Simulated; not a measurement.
The system is LiRh.

```
Rh Li
1.0
     2.65230    0.00000    0.00000
    -1.32615    2.29696    0.00000
     0.00000    0.00000    4.32660
Rh Li
1 1
Direct
  0.66667 0.33333 0.00000
  0.00000 0.00000 0.50000
```

The cell comes from a database or a generator and needn't be the stable form of this composition.

```yaml
Program: an electronic-structure code
Task: relaxation of cell and atoms
Functional: PBE
Dispersion: D3(BJ)
Potentials_or_basis: built-in PAW
Cutoff: "420 eV (not typed: the program's choice for these potentials)"
k_mesh: 11 × 11 × 6
Occupations: fermi-dirac, width 0.05 eV
Spin: no spin polarisation
```

At the start: volume 13.18 Å³/atom.

Task: Where does the relaxation end?

Result: It ends after 5 steps and the volume is 12.73 Å³/atom (-3.4 %); space group P-6m2 (No. 187, to 0.05 Å).

The path:
```csv
step,energy change (eV),largest force (eV/Å),volume (Å³)
1,0.0000,0.0000,26.36
2,-0.0105,0.0000,25.29
3,-0.0112,0.0000,25.47
4,-0.0112,0.0000,25.46
5,-0.0109,0.0000,25.46
```

Final structure:
```yaml
crystal:
  lattice:
    - [2.63401, 0.00000, 0.00000]
    - [-1.31700, 2.28112, 0.00000]
    - [0.00000, 0.00000, 4.23722]
  atoms:
    - { symbol: Rh, position: [0.66667, 0.33333, 0.00000] }
    - { symbol: Li, position: [0.00000, 0.00000, 0.50000] }
```

Caveat: the plane-wave basis is chosen anew once the cell has moved, so the energies of steps on either side of that aren't comparable.

The PBE+D3(BJ) cell relaxation behind this (2 atoms in its input) took 11 s on 2 threads of Intel Xeon at 2.5 GHz (Skylake/Cascade Lake), with a peak memory of 0.35 GiB. The command was `dft run input.yaml --threads 2 --pin off --max-ram 5632MiB --backend cpu --events-out ev --progress --plain --runs-dir out`. The host was shared, and the program was a development build.
